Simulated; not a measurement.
# WSiH₂ (quintet): one geometry, many settings

What do other methods and options give for WSiH₂ (quintet) at this geometry, and how long do they take?

Method: the settings change from run to run; program: unnamed code, Gaussian basis.

25 further runs of the same task are left out: 3 for a known fault of the program, 5 that didn't finish, 17 set aside as unsound or not needed. Runs told in other sessions of the task aren't counted.

### 1 The system

The geometry is a PBE0/def2-TZVP stationary point (not a proven minimum) of the parent state, kept for this charge and spin. No spin-orbit coupling is included. Elements past krypton take def2 core potentials.

4 atoms, charge 0, spin multiplicity 5.

Atoms are counted from 1 here; the program's logs count them from 0.

Bond lengths: W1–Si2 2.316 Å, Si2–H3 1.493 Å, Si2–H4 1.493 Å. Angles: W1–Si2–H3 125.6°, W1–Si2–H4 125.6°, H3–Si2–H4 108.9°.

### 2 BCCD on UHF/def2-SVP

Contents of in.yaml:

```yaml
crystal:
  periodic: [false, false, false]
  atoms:
    - {symbol: W, position_ang: [0.000000, 0.000000, 0.334101]}
    - {symbol: Si, position_ang: [0.000000, 0.000000, -1.982302]}
    - {symbol: H, position_ang: [0.000000, 1.214653, -2.851003]}
    - {symbol: H, position_ang: [0.000000, -1.214653, -2.851003]}
basis:
  gaussian: {orbitals: def2-SVP}
magnetization: {spin_polarized: true, initial_magnetization: 4}
correlation: {method: bccd, electrons: outside_noble_gas}
```

Command:

```console
dft run in.yaml --threads 1 --pin off --events-out ev --progress --plain --max-ram 2393MiB
```

Standard output, shortened:

```text
Functional definition: HF
  name "HF"
  cite "Fock, Z. Phys. 61, 126 (1930) doi:10.1007/BF01340294"
  parent pbe
[...]
587 factors; integrals over basis functions are off by at most 1.2e-3 eV
[...]
mean field -9695.70537284 eV, -356.3106004666 hartree, gradient 5.3e-6 eV, S^2 6.837957; 17 other end points of the search recorded, 0 dependent functions left out
determinant -9695.70537284 eV, -356.3106004666 hartree, with singles and doubles -9701.25954461 eV, -356.5147125145 hartree
determinant -9694.09767067 eV, -356.2515185018 hartree, with singles and doubles -9699.90476218 eV, -356.4649251784 hartree
determinant -9693.82846432 eV, -356.2416253509 hartree, with singles and doubles -9699.10695497 eV, -356.4356063043 hartree
determinant -9693.80944292 eV, -356.2409263272 hartree, with singles and doubles -9699.16363092 eV, -356.4376891072 hartree
determinant -9693.77156469 eV, -356.2395343279 hartree, with singles and doubles -9698.98002440 eV, -356.4309416921 hartree
determinant -9693.69308319 eV, -356.2366501861 hartree, with singles and doubles -9699.03620792 eV, -356.4330063982 hartree
determinant -9693.60327160 eV, -356.2333496711 hartree, with singles and doubles -9699.34878771 eV, -356.4444934937 hartree
determinant -9693.24553874 eV, -356.2202032310 hartree, with singles and doubles -9699.41609702 eV, -356.4469670650 hartree
determinant -9693.15329364 eV, -356.2168132860 hartree, with singles and doubles -9699.05340031 eV, -356.4336382069 hartree
determinant -9693.07892861 eV, -356.2140804215 hartree, with singles and doubles -9699.10299437 eV, -356.4354607548 hartree
determinant -9693.03273544 eV, -356.2123828538 hartree, with singles and doubles -9699.00212550 eV, -356.4317538922 hartree
determinant -9692.69183558 eV, -356.1998550150 hartree, with singles and doubles -9698.59450097 eV, -356.4167739673 hartree
9 core orbitals not correlated: weight in the atoms' cores, before any rotation towards them, 0.999 or more for the frozen orbitals, at most 0.000 for the correlated occupied ones
reference -9695.70537284 eV, -356.3106004666 hartree; 8, 4 occupied and 43, 47 virtual orbitals, 587 factors
second order -4.58154958 eV of doubles, -0.00000000 eV of singles
cycle   1  -5.53632662 eV  change    1.8e-2 eV  update   2.7e-2
[...]
cycle  13  -5.54598906 eV  change    3.5e-6 eV  update   1.4e-5
Total energy: -9701.25136190 eV, -356.5144118055 hartree
```

It took 13 s on 1 thread of Arm Neoverse V2, shared host.

From the report: ⟨S²⟩ of the determinant 6.838 (pure quintet: 6.00); correlation -5.5460 eV; largest double amplitude 0.09. 

### 3 CCSD on UHF/def2-SVP

Changes to in.yaml since step 2:

```diff
@@ -10,2 +10,3 @@
 magnetization: {spin_polarized: true, initial_magnetization: 4}
-correlation: {method: bccd, electrons: outside_noble_gas}
+correlation: {method: ccsd, electrons: outside_noble_gas, diis_vectors: 1}
+output: {forces: true}
```

Same command.

Standard output, shortened:

```text
Functional definition: HF
  name "HF"
  cite "Fock, Z. Phys. 61, 126 (1930) doi:10.1007/BF01340294"
  parent pbe
[...]
587 factors; integrals over basis functions are off by at most 1.2e-3 eV
[...]
mean field -9695.70537284 eV, -356.3106004666 hartree, gradient 5.3e-6 eV, S^2 6.837957; 17 other end points of the search recorded, 0 dependent functions left out
determinant -9695.70537284 eV, -356.3106004666 hartree, with singles and doubles -9701.25954461 eV, -356.5147125145 hartree
determinant -9694.09767067 eV, -356.2515185018 hartree, with singles and doubles -9699.90476218 eV, -356.4649251784 hartree
determinant -9693.82846432 eV, -356.2416253509 hartree, with singles and doubles -9699.10695497 eV, -356.4356063043 hartree
determinant -9693.80944292 eV, -356.2409263272 hartree, with singles and doubles -9699.16363092 eV, -356.4376891072 hartree
[...]
9 core orbitals not correlated: weight in the atoms' cores, before any rotation towards them, 0.999 or more for the frozen orbitals, at most 0.000 for the correlated occupied ones
reference -9695.70537284 eV, -356.3106004666 hartree; 8, 4 occupied and 43, 47 virtual orbitals, 587 factors
second order -4.58154958 eV of doubles, -0.00000000 eV of singles
cycle   1  -5.55797149 eV  change   -3.8e-3 eV  update   7.4e-3
[...]
cycle  44  -5.58409989 eV  change   -8.4e-7 eV  update   1.0e-6
[...]
Total energy: -9701.28947273 eV, -356.5158123525 hartree
Atom 0 at     0.000000     0.000000     0.334101 Å, force    -0.000000    -0.000000     1.202180 eV/Å
Atom 1 at     0.000000     0.000000    -1.982302 Å, force    -0.000000     0.000000    -1.197298 eV/Å
Atom 2 at     0.000000     1.214653    -2.851003 Å, force    -0.000000    -0.025751    -0.002441 eV/Å
Atom 3 at     0.000000    -1.214653    -2.851003 Å, force     0.000000     0.025751    -0.002441 eV/Å
Dipole moment:    -0.000000     0.000000     0.715866 e Å
```

Wall time 18 s (1 thread of Arm Neoverse V2, shared host).

From the report: ⟨S²⟩ of the determinant 6.838 (pure quintet: 6.00); correlation -5.5841 eV; T1 0.054; largest double amplitude 0.10. The determinant of CCSD (⟨S²⟩ 6.84) is far from a pure spin state, so its energy mixes those of several spin states; that is harmless only where they are near-degenerate.

### 4 CCSD(T) on ROHF/def2-mTZVP

Contents of in.yaml:

```yaml
crystal:
  periodic: [false, false, false]
  atoms:
    - {symbol: W, position_ang: [0.000000, 0.000000, 0.334101]}
    - {symbol: Si, position_ang: [0.000000, 0.000000, -1.982302]}
    - {symbol: H, position_ang: [0.000000, 1.214653, -2.851003]}
    - {symbol: H, position_ang: [0.000000, -1.214653, -2.851003]}
basis:
  gaussian: {orbitals: def2-mTZVP}
magnetization: {spin_polarized: false, initial_magnetization: 4}
correlation: {method: ccsd_t, electrons: outside_noble_gas}
accuracy: high
```

Launched as before.

Standard output, shortened:

```text
Functional definition: HF
  name "HF"
  cite "Fock, Z. Phys. 61, 126 (1930) doi:10.1007/BF01340294"
  parent pbe
[...]
1268 factors; integrals over basis functions are off by at most 3.9e-9 eV
[...]
mean field -9696.55689253 eV, -356.3418932380 hartree, gradient 9.2e-8 eV, S^2 6.000000; 39 other end points of the search recorded, 0 dependent functions left out
[...]
determinant -9696.55689253 eV, -356.3418932380 hartree, with singles and doubles -9701.78274013 eV, -356.5339395952 hartree
determinant -9695.61932204 eV, -356.3074381581 hartree, with singles and doubles -9700.69954134 eV, -356.4941327741 hartree
determinant -9695.29846969 eV, -356.2956470519 hartree, with singles and doubles -9699.89207955 eV, -356.4644591006 hartree
determinant -9695.25604321 eV, -356.2940879072 hartree, with singles and doubles -9700.12019136 eV, -356.4728420547 hartree
[...]
determinant -9696.37529104 eV, -356.3352195066 hartree, with singles and doubles -9701.78464349 eV, -356.5340095424 hartree
determinant -9696.37529104 eV, -356.3352195066 hartree, with singles and doubles -9701.78139293 eV, -356.5338900865 hartree
determinant -9696.55689253 eV, -356.3418932380 hartree, with singles and doubles -9701.78414201 eV, -356.5339911135 hartree
unrestricted determinant -9697.92059602 eV, -356.3920084171 hartree, S^2 6.8397
9 core orbitals not correlated: weight in the atoms' cores, before any rotation towards them, 0.999 or more for the frozen orbitals, at most 0.000 for the correlated occupied ones
reference -9696.55689253 eV, -356.3418932380 hartree; 8, 4 occupied and 47, 51 virtual orbitals, 1268 factors
second order -4.17928202 eV of doubles, -0.06403376 eV of singles
cycle   1  -5.22725131 eV  change   -1.8e-6 eV  update   3.2e-6
[...]
cycle  20  -5.22725423 eV  change  -3.3e-10 eV  update  5.2e-10
perturbative correction -0.24617878 eV, -0.0090469032 hartree
Total energy: -9702.03032553 eV, -356.5430381910 hartree
```

It took 48 s on 1 thread of Arm Neoverse V2, shared host; peak memory 0.31 GiB.

From the report: correlation -5.4734 eV; T1 0.078; largest double amplitude 0.11.

### 5 The runs in one table

| level | correlated | functions | energy (eV) | time |
| --- | --- | --- | --- | --- |
| BCCD on UHF/def2-SVP | outside noble gas | 60 | -9701.2514 | 13 s |
| CCSD on UHF/def2-SVP | outside noble gas | 60 | -9701.2895 | 18 s |
| CCSD(T) on ROHF/def2-mTZVP | outside noble gas | 64 | -9702.0303 | 48 s |

### 6 Summary of results

| quantity | value |
| --- | --- |
| runs | 3 |
| quickest | BCCD on UHF/def2-SVP, 13 s |
| slowest | CCSD(T) on ROHF/def2-mTZVP, 48 s |

In words: Total energies in different bases, with other cores or another treatment of relativity can't be set against each other. CCSD(T) on ROHF/def2-mTZVP took 4 times as long as BCCD on UHF/def2-SVP; the jobs differ in more than the method.
